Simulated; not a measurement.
# GaAs (110): surface energy and levels, part 3 of 3

Aim: for GaAs, cut the (110) surface, relax it and get its surface energy and levels.

DFT LDA, scalar-relativistic, plane waves, PAW. Earlier steps stand in the parts before.

## Step 5: All atoms of the slab relaxed

File input.yaml:

```yaml
crystal:
  lattice:
    - [3.9617806115, 0.0, 0.0]
    - [0.0, 5.602803872, 0.0]
    - [0.0, 0.0, 26.8853418346]
  atoms:
    - { symbol: Ga, position: [0.5, 0.5, 0.2789624192] }
    - { symbol: As, position: [0.0, 0.75, 0.2789624192] }
    - { symbol: Ga, position: [0.0, 0.0, 0.3526416128] }
    - { symbol: As, position: [0.5, 0.25, 0.3526416128] }
    - { symbol: Ga, position: [0.5, 0.5, 0.4263208064] }
    - { symbol: As, position: [0.0, 0.75, 0.4263208064] }
    - { symbol: Ga, position: [0.0, 0.0, 0.5] }
    - { symbol: As, position: [0.5, 0.25, 0.5] }
    - { symbol: Ga, position: [0.5, 0.5, 0.5736791936] }
    - { symbol: As, position: [0.0, 0.75, 0.5736791936] }
    - { symbol: Ga, position: [0.0, 0.0, 0.6473583872] }
    - { symbol: As, position: [0.5, 0.25, 0.6473583872] }
    - { symbol: Ga, position: [0.5, 0.5, 0.7210375808] }
    - { symbol: As, position: [0.0, 0.75, 0.7210375808] }
basis:
  ecutwfc: 420
kpoints:
  mp_grid: { grid: [9, 6, 1] }
hamiltonian:
  xc: lda
scf:
  occupations: { method: gaussian, width: 0.05 }
output:
  forces: true
  eigenvalues: true
  write_density: true
  write_potential: true
  elf: true
  volumetric_format: npy
relax:
  adjacent_minimum: "off"
  f_tol: 0.02
  max_steps: 60
efield:
  axis: 3
  dipole_correction: true
```

Launch:

```
dft run input.yaml --threads 1 --pin off --max-ram 2560MiB --backend cpu --events-out ev --progress --plain --runs-dir out
```

What it wrote:

```text
Warning: RAYON_NUM_THREADS=1 ignored (pool sized by the plan → 1); use --threads N
Engine: dft, x86_64-unknown-linux-gnu
Pseudopotentials: kind: paw
Pseudopotential: Ga, paw, valence charge 13, recommended cutoff 420 eV (normal), Ga.paw
Pseudopotential: As, paw, valence charge 15, recommended cutoff 420 eV (normal), As.paw
Functional definition: SPW92
  exchange = slater_x
  correlation = pw_c
Crystal: 14 atoms, lattice volume = 596.776 Å³
Basis set: ecut = 420 eV, 11715 PW (Γ)
Bands: 118, of which v1, the nominal top of the filled ones, is band 98 counted from 1 (97 counted from 0)
Symmetry: 2 space group operations
k-points: 20 of 54 (time reversal used)
Non-local potential: Ga, projectors of the file, l = 0: 2, l = 1: 2, l = 2: 3, l = 3: 1
Non-local potential: As, projectors of the file, l = 0: 2, l = 1: 2, l = 2: 3, l = 3: 1
PAW form: soft (Blöchl's): semilocal exchange-correlation on the pseudo side does not see the compensation charge
PAW frozen core: Ga, regenerated for the run's functional, and the local potential with it (the file was generated under x = pbe(κ = 0.804, μ = 0.2195149727645171), c = pbe(β = 0.06672455060314922))
PAW frozen core: As, regenerated for the run's functional, and the local potential with it (the file was generated under x = pbe(κ = 0.804, μ = 0.2195149727645171), c = pbe(β = 0.06672455060314922))
PAW one-centre angular grid: Ga, 590 points (default); XC on 64 Gauss nodes
PAW one-centre angular grid: As, 590 points (default); XC on 64 Gauss nodes
Initial density: superposition of atomic densities (neutral atoms: chi_scale 0, normalization atom), corrected by the library's trained network
Initial wavefunctions: pseudopotential atomic-orbital guess
Functional: x = slater, c = lda
SCF iter   1: F=—  HF=-59365.449601 eV  |F-HF|=—  |Δ(HF+E_count)|=         —  Δρ=3.78e-3  dr2=7.36e-2  ethr=1.77e-3  p=0.000 e·Å  D=9.27e-14 V/Å  ΔV_dip=-0.00 eV  dr2_dipole=3.76e-9  V_vac-E_F(+/−)=4.97/4.97 eV  ⟨swp⟩=6.0  Hψ=8380  notcnv=0  defer=109
efield: sawtooth ramp at fractional position 0.9500 (placed from the atoms, in the widest stretch of the axis that holds none; the zero of the levels goes with the place), width 0.1000; the density the first Hamiltonian is built on has a dipole p = 0.000 e·Å; the dipole correction subtracts the counter field D = 9.27e-14 V/Å, which shifts the + side's vacuum level by -0.00 eV against the − side's; the planar-averaged density in the ramp window peaks in size at 3.1e-6 e/Å³
preconditioner: auto → Resta (q_TF=auto, 2.266 Å⁻¹)  ε∞=2.4  [insulator: Δε(μ)=0.161 eV  Ē_g=14.279 eV  σ=0.050 eV  W_gap=0.98  n_scr=120 (ndim 8)  ℏωp=17.1 eV  f_vac=0.460  D(μ)=0.15/eV (n_scr^D=0)  ε∞_Penn≈2.4  vacuum switching on, ρ_ref=1.5e-2 e/Å³]
SCF iter   2: F=—  HF=-59365.422302 eV  |F-HF|=—  |Δ(HF+E_count)|=   2.73e-2  Δρ=2.01e-3  dr2=1.27e-2  ethr=3.75e-5  p=-0.000 e·Å  D=-1.07e-5 V/Å  ΔV_dip=0.00 eV  dr2_dipole=8.44e-8  V_vac-E_F(+/−)=4.94/4.94 eV  ⟨swp⟩=2.5  Hψ=4365  notcnv=0  defer=264
preconditioner: auto → LDOS  [insulator: Δε(μ)=0.131 eV  Ē_g=14.284 eV  σ=0.050 eV  W_gap=0.93  n_scr=120 (ndim 8)  ℏωp=17.1 eV  f_vac=0.459  D(μ)=0.41/eV (n_scr^D=2)  ε∞_Penn≈2.4  β→1.0]
SCF iter   3: F=—  HF=-59365.423144 eV  |F-HF|=—  |Δ(HF+E_count)|=   8.42e-4  Δρ=5.39e-4  dr2=3.11e-3  ethr=6.49e-6  p=-0.000 e·Å  D=-6.09e-6 V/Å  ΔV_dip=0.00 eV  dr2_dipole=1.17e-8  V_vac-E_F(+/−)=4.93/4.93 eV  ⟨swp⟩=2.0  Hψ=3585  notcnv=0  defer=264
SCF iter   4: F=—  HF=-59365.421912 eV  |F-HF|=—  |Δ(HF+E_count)|=   1.23e-3  Δρ=2.19e-4  dr2=3.42e-4  ethr=1.59e-6  p=-0.000 e·Å  D=-4.49e-6 V/Å  ΔV_dip=0.00 eV  dr2_dipole=2.50e-8  V_vac-E_F(+/−)=4.92/4.92 eV  ⟨swp⟩=2.0  Hψ=4029  notcnv=0  defer=264
SCF iter   5: F=—  HF=-59365.421739 eV  |F-HF|=—  |Δ(HF+E_count)|=   1.73e-4  Δρ=4.36e-5  dr2=2.44e-5  ethr=1.74e-7  p=-0.000 e·Å  D=-3.29e-6 V/Å  ΔV_dip=0.00 eV  dr2_dipole=9.77e-9  V_vac-E_F(+/−)=4.93/4.93 eV  ⟨swp⟩=2.0  Hψ=3355  notcnv=0  defer=264
SCF iter   6: F=-59365.421734 eV  HF=-59365.421733 eV  |F-HF|=2.42e-7  |Δ(HF+E_count)|=   5.73e-6  Δρ=1.47e-5  dr2=1.59e-6  ethr=5.10e-9  p=-0.000 e·Å  D=-2.39e-6 V/Å  ΔV_dip=0.00 eV  dr2_dipole=4.66e-9  V_vac-E_F(+/−)=4.93/4.93 eV  ⟨swp⟩=20.4  Hψ=25493  notcnv=0
SCF 1 converged in 6 iterations: F = -59365.421734 eV  dr2 = 1.59e-6
relax step   1: F+E_penalty+E_count = -59365.42173351 eV  Δ(F+E_penalty+E_count) = +0.000e0 eV  max|allowed force component| = 1.311e0 eV/Å  Δτ_max = 0.0000 Å  (6 SCF iters, dr2 threshold 1.00e-5 eV, accepted)
[... 12 lines left out ...]
relax step   2: F+E_penalty+E_count = -59366.35002724 eV  Δ(F+E_penalty+E_count) = -9.283e-1 eV  max|allowed force component| = 9.360e-1 eV/Å  Δτ_max = 0.1948 Å  (5 SCF iters, dr2 threshold 1.00e-4 eV, accepted)
[... 10 lines left out ...]
relax step   3: F+E_penalty+E_count = -59366.75895953 eV  Δ(F+E_penalty+E_count) = -4.089e-1 eV  max|allowed force component| = 3.493e-1 eV/Å  Δτ_max = 0.1949 Å  (7 SCF iters, dr2 threshold 5.48e-5 eV, accepted)
[... 10 lines left out ...]
relax step   4: F+E_penalty+E_count = -59366.84306066 eV  Δ(F+E_penalty+E_count) = -8.410e-2 eV  max|allowed force component| = 8.718e-2 eV/Å  Δτ_max = 0.1558 Å  (7 SCF iters, dr2 threshold 1.70e-5 eV, accepted)
[... 10 lines left out ...]
relax step   5: F+E_penalty+E_count = -59366.84708403 eV  Δ(F+E_penalty+E_count) = -4.023e-3 eV  max|allowed force component| = 3.833e-2 eV/Å  Δτ_max = 0.0267 Å  (7 SCF iters, dr2 threshold 4.75e-7 eV, accepted)
[... 10 lines left out ...]
relax step   6: F+E_penalty+E_count = -59366.84737350 eV  Δ(F+E_penalty+E_count) = -2.895e-4 eV  max|allowed force component| = 4.681e-3 eV/Å  Δτ_max = 0.0040 Å  (7 SCF iters, accepted)
WARN: The output density's exchange-correlation potential varies sharply where the density is thin. Do not read a vacuum level from v_tot or v_xc, or from such a field of the output density. On a cell that repeats whose density bears no net charge and no dipole along the vacuum's axis use v_es (v_loc + v_h of the components); under efield.dipole_correction with no amplitude use v_es + v_field, which holds any external_charges[].barrier, or the levels of the report's work_function block, which leave it out; under a non-zero efield.amplitude the vacuum is tilted and has no level; on a cell that repeats and bears such a dipole with no correction it is tilted too, and efield.dipole_correction with no amplitude gives each side of its ramp a level where efield: is served; in a cell that repeats whose density bears a net charge (total_charge, or a fill off its count) it is curved and has none; of a slab under crystal.periodic whose density bears no net charge use v_es, which has a level on each side, short of where the two are joined; of another it falls or rises all the way out and has none; of a slab beside external_charges read slab_vacuum_level instead, which it has where they leave it neutral. The grid or the basis barely resolves most such structure, and the values can differ between equally converged runs; as a rule a tighter scf.convergence.dr2_threshold does not remove it. Where the density itself ripples (under the LDA too) a higher basis.ecutwfc lessens it. The files hold the spikes' plane waves up to the density's cutoff. Files: v_tot_of_output_density and the like, and their columns of v_z.tsv (output.write_potential); v_xc_of_output_density and the like, and their columns of v_comp_z.tsv (output.write_potential_components). Measured: with its Gaussian average of σ = 0.25 Å subtracted twice, the exchange-correlation potential is over 0.1 eV at 217 of the grid points where the equally averaged density (valence and model cores) is under 1e-3 e/Å³, and 0.239 eV at the most among them, at an averaged density of 1.7e-5 e/Å³. The input density's (outcome.potential() and, of a run that writes arrays, v_tot and v_xc) is over 0.1 eV, so measured, at 217 points of its own thin density, 0.239 eV at the most. See output.write_potential in the manual, Limitations
SCF converged after 7 iterations
Free energy (F): -59366.847374 eV
Harris-Foulkes:  -59366.847374 eV  (|F-HF|=1.96e-8)
Internal energy: -59366.847374 eV  (E = F + TS)
E sigma→0 (E₀):  -59366.847374 eV
Fermi energy:    2.129609 eV
Dipole field:    D = 0.000072 V/Å  (p = 0.000237 e·Å, saw-weighted, corrected)
Work function:   Φ+ = 4.7192 eV   Φ− = 4.7211 eV
Levels:          The Fermi level and band energies are counted from a zero that moves with the ramp; work functions are not
--- Per-component energies (eV) ---
  E_band       = -3449.344783
  E_kinetic    = 1541.025608
  E_local      = -196491.433658  (includes V_loc(G=0)·N_el)
  E_nonlocal   = -1673.237823
  E_hartree    = 97722.522186
  E_xc         = -1035.319715
  E_vxc        = -968.207977  (∫ρ·V_xc dr)
  E_paw        = -25661.877573  (= ΣΔE_a)
  E_vpaw       = -1302.545063  (= ΣTr[D̂ρ^β])
  E_aug_tail   = -0.000807  (compensation charges beyond the density's cutoff)
  E_efield     = 0.000000  (sawtooth field / dipole correction)
  E_vefield    = 0.000000  (∫n·V_field dr)
  E_ewald      = 66204.848440
  E_core_change = 26.625970  (= ΣΔE_core)
  E_smearing   = -0.000000  (= −TS)
  E_closure    = -0.000000  (closes the sum)
  Σ components = -59366.847374   (vs F -59366.847374, Δ=0.00e0)
--- Forces (eV/Å), atoms counted from 1 ---
  atom   1  Ga    -0.00000000     0.00074789     0.00120872
  atom   2  As     0.00000000    -0.00245119     0.00236848
  atom   3  Ga    -0.00000000    -0.00210267     0.00029646
  atom   4  As    -0.00000000     0.00191656    -0.00462135
  atom   5  Ga    -0.00000000    -0.00034191     0.00171441
  atom   6  As    -0.00000000     0.00222356     0.00125638
  atom   7  Ga    -0.00000000    -0.00194231     0.00002013
  atom   8  As    -0.00000000     0.00196314     0.00001239
  atom   9  Ga    -0.00000000    -0.00043093    -0.00165587
  atom  10  As    -0.00000000     0.00236114    -0.00133306
  atom  11  Ga    -0.00000000    -0.00206282    -0.00051973
  atom  12  As    -0.00000000     0.00188407     0.00467739
  atom  13  Ga    -0.00000000     0.00077946    -0.00106988
  atom  14  As     0.00000000    -0.00256311    -0.00239891
  max |Σ_I F_I| component: 4.44e-5 eV/Å
--- Band table (eV; the first three rows and the last of 20) ---
  k-point 0: bands = ["-33.5548", "-33.5547", "-33.5461", "-33.5460", "-33.5444", "-33.5443", "-33.5348", "-33.5347", "-33.5344", "-33.5322", "-33.5288", "-33.5255", "-33.5254", "-33.5208", "-33.5205", "-33.4920", "-33.4915", "-33.4896", "-33.4896", "-33.4857", "-33.4855", "-33.4795", "-33.4794", "-33.4776", "-33.4774", "-33.1697", "-33.1696", "-33.1570", "-33.1569", "-33.1297", "-33.1296", "-33.1098", "-33.1097", "-33.1019", "-33.1018", "-13.3225", "-13.3223", "-13.2563", "-13.2511", "-13.2331", "-13.2125", "-13.2088", "-13.1863", "-13.1862", "-13.1852", "-13.1571", "-13.1499", "-13.1498", "-13.1377", "-13.1225", "-13.1222", "-13.1083", "-13.1067", "-13.1021", "-13.0915", "-13.0860", "-13.0710", "-13.0697", "-13.0683", "-13.0607", "-13.0604", "-13.0553", "-13.0536", "-13.0505", "-13.0429", "-13.0368", "-13.0191", "-13.0188", "-13.0144", "-13.0139", "-11.0045", "-10.6001", "-9.9700", "-9.2596", "-8.7647", "-8.5174", "-8.5056", "-5.0982", "-4.8274", "-4.2246", "-3.4327", "-2.6135", "-2.0740", "-1.8795", "-1.3202", "-1.0987", "-0.8413", "-0.8337", "-0.5077", "0.0153", "0.0196", "0.3309", "0.6618", "1.2153", "1.2913", "1.4242", "1.6000", "1.7825", "2.6999", "3.2006", "3.3666", "3.6027", "3.6619", "3.9046", "4.3266", "4.4680", "4.8134", "5.3304", "5.5803", "5.6734", "5.8474", "6.1533", "6.1547", "6.3830", "6.4899", "6.6393", "6.9868", "7.1100"]
[... 3 lines left out ...]
--- Relaxed structure (6 steps of the walk, 6 accepted, 0 SCFs on fresh bases) ---
  F+E_penalty+E_count = -59366.84737350 eV   max|allowed force component| = 4.681e-3 eV/Å
  atoms:
    - { symbol: Ga, position: [0.5, 0.5584982707062733, 0.2956684184873517] }
    - { symbol: As, position: [-6.6032056210167765e-18, 0.7679184830382875, 0.2701980744787924] }
    - { symbol: Ga, position: [-2.2616552331389983e-18, -0.019119900414071012, 0.34963974866893865] }
    - { symbol: As, position: [0.5, 0.23213691476032605, 0.3532135106180027] }
    - { symbol: Ga, position: [0.5, 0.48701114732067874, 0.4269135210341121] }
    - { symbol: As, position: [-5.792471635585074e-19, 0.7386485859725527, 0.42555197954353347] }
    - { symbol: Ga, position: [5.250783518121662e-22, -0.015204955894797563, 0.5000006969293318] }
    - { symbol: As, position: [0.5, 0.234988567277608, 0.4999994363613805] }
    - { symbol: Ga, position: [0.5, 0.4870162955855358, 0.5730847111241621] }
    - { symbol: As, position: [5.804498889295827e-19, 0.7386509684387284, 0.5744496168174408] }
    - { symbol: Ga, position: [2.2635085798715615e-18, -0.019113872625190088, 0.650362711252891] }
    - { symbol: As, position: [0.5, 0.23214250018427418, 0.6467848211083415] }
    - { symbol: Ga, position: [0.5, 0.5585050835204292, 0.7043297439711721] }
    - { symbol: As, position: [6.6040223877514844e-18, 0.7679219121293653, 0.7298030096045501] }
```

Wall time 13 min (1 thread of Intel Xeon Platinum 8488C (Sapphire Rapids), shared host); peak memory 1.4 GiB.

Step by step:

```
step  energy from step 1 (eV/cell)  largest force component (eV/Å)
   1                        0.0000                          1.3107
   2                       -0.9283                          0.9360
   3                       -1.3372                          0.3493
   4                       -1.4213                          0.0872
   5                       -1.4253                          0.0383
   6                       -1.4256                          0.0047
```

Step 1 is the start.

This gives gap on the mesh 0.70 eV (a mesh can miss band crossings, so it may be none).

Plane-averaged electrostatic potential energy of an electron across the slab, counted from the valence-band top:

(z (Å), V (eV)): (1.49, 5.07), (2.09, 5.07), (2.39, 5.07), (2.99, 5.07), (3.58, 5.07), (3.88, 5.07), (4.48, 5.06), (4.78, 5.05), (5.38, 4.94), (5.97, 4.41), (6.27, 3.54), (6.87, 0.69), (7.47, -1.78), (7.77, -2.87), (8.36, -1.50), (8.66, -2.27), (9.26, -3.30), (9.86, -2.57), (10.16, -1.23), (10.75, -1.22), (11.35, -2.69), (11.65, -2.81), (12.25, -0.73), (12.85, -2.00), (13.14, -2.79), (13.74, -2.79), (14.04, -2.00), (14.64, -0.73), (15.24, -2.81), (15.53, -2.69), (16.13, -1.22), (16.73, -1.23), (17.03, -2.58), (17.62, -3.30), (18.22, -2.27), (18.52, -1.50), (19.12, -2.87), (19.42, -1.78), (20.01, 0.69), (20.61, 3.53), (20.91, 4.41), (21.51, 4.94), (22.11, 5.04), (22.40, 5.06), (23.00, 5.06), (23.30, 5.07), (23.90, 5.07), (24.50, 5.07), (24.79, 5.07), (25.39, 5.07)

Density in a lattice plane of the grid's cell (edges 5.60 and 26.89 Å, at 0.000 of the third edge), which holds As and Ga.

Values in e/Å³, 12 rows by 6 columns:
```
 0.01  0.00  0.00  0.00  0.00  0.00
 0.00  0.00  0.00  0.00  0.00  0.00
 0.13  0.01  0.01  0.08  1.15  2.53
 6.39  0.21  0.04  0.03  0.09  0.47
 0.14  0.02  0.03  0.18  7.71  3.78
43.12  0.30  0.05  0.02  0.06  0.60
 0.14  0.02  0.03  0.18  7.71  3.78
 6.39  0.21  0.04  0.03  0.09  0.47
 0.13  0.01  0.01  0.08  1.15  2.53
 0.00  0.00  0.00  0.00  0.00  0.00
 0.01  0.00  0.00  0.00  0.00  0.00
-0.01  0.00  0.00  0.00  0.00  0.00
```
Columns run along the first of these edges and rows up along the second, over one cell in 6 and 12 even steps from the bottom left corner. Atoms in the plane (fractional): As at (0.77, 0.27), Ga at (0.98, 0.35), As at (0.74, 0.43), Ga at (0.98, 0.50), As at (0.74, 0.57), Ga at (0.98, 0.65), As at (0.77, 0.73).

ELF in the same plane.

Values, 12 rows by 6 columns:
```
0.00 0.00 0.00 0.00 0.00 0.00
0.10 0.00 0.00 0.01 0.07 0.15
0.84 0.07 0.03 0.45 0.66 0.69
0.08 0.25 0.05 0.04 0.25 0.31
0.45 0.03 0.03 0.52 0.35 0.49
0.23 0.26 0.07 0.01 0.11 0.27
0.45 0.03 0.03 0.52 0.35 0.49
0.08 0.25 0.05 0.04 0.25 0.31
0.84 0.07 0.03 0.45 0.66 0.69
0.10 0.00 0.00 0.01 0.07 0.15
0.00 0.00 0.00 0.00 0.00 0.00
0.00 0.00 0.00 0.00 0.00 0.00
```
Columns run along the first of these edges and rows up along the second, over one cell in 6 and 12 even steps from the bottom left corner. Atoms in the plane (fractional): As at (0.77, 0.27), Ga at (0.98, 0.35), As at (0.74, 0.43), Ga at (0.98, 0.50), As at (0.74, 0.57), Ga at (0.98, 0.65), As at (0.77, 0.73).

Both are smooth fields of the valence electrons: close to the nuclei they are not physical.

The highest ELF values outside the cores: 0.89 beside As, off the lines to its neighbours, 1.3 Å from As; 0.77 on the As–Ga line, 1.1 Å from As.

## Step 6: Surface energy and levels of (110)

The surface energy is (E_slab − N·E_bulk) / 2A, with N = 14 atoms and A = 22.20 Å².

|  | as cut | relaxed |
| --- | --- | --- |
| surface energy, mean of both faces | 1.32 J/m² | 0.81 J/m² |
| gap of the slab on the mesh | 0.13 eV | 0.70 eV |
| bulk valence top under the vacuum level | 4.99 eV | 5.03 eV |
| bulk conduction bottom under the vacuum level | 4.50 eV | 4.54 eV |
| dipole along +c (e·Å/cell) | 0.000 | 0.000 |

The bulk's band edges are placed through the mean potential in the slab's middle.

Spacings of the planes, from the bottom up:

| plane | atoms | spacing to the next, as cut (Å) | relaxed (Å) | change (%) | rumpling (Å) |
| --- | --- | --- | --- | --- | --- |
| 1 | GaAs | 1.981 | 1.841 | -7.0 | 0.685 |
| 2 | GaAs | 1.981 | 2.011 | +1.5 | 0.096 |
| 3 | GaAs | 1.981 | 1.983 | +0.1 | 0.037 |
| 4 | GaAs | 1.981 | 1.983 | +0.1 | 0.000 |
| 5 | GaAs | 1.981 | 2.011 | +1.5 | 0.037 |
| 6 | GaAs | 1.981 | 1.841 | -7.0 | 0.096 |
| 7 | GaAs |  |  |  | 0.685 |

## Step 7: Outcome

The summary covers parts 1 to 3.

```
                                                            quantity      value
                         surface energy, (110), cut with GaAs on top  0.81 J/m²
bulk valence top under the vacuum level, (110), cut with GaAs on top    5.03 eV
```

In words: The outermost spacing of (110) contracts by 7.0 %, and relaxation gains 0.515 J/m² a face. The top plane rumples by 0.68 Å. A small gap on a finite set of k points may hide a crossing between them.
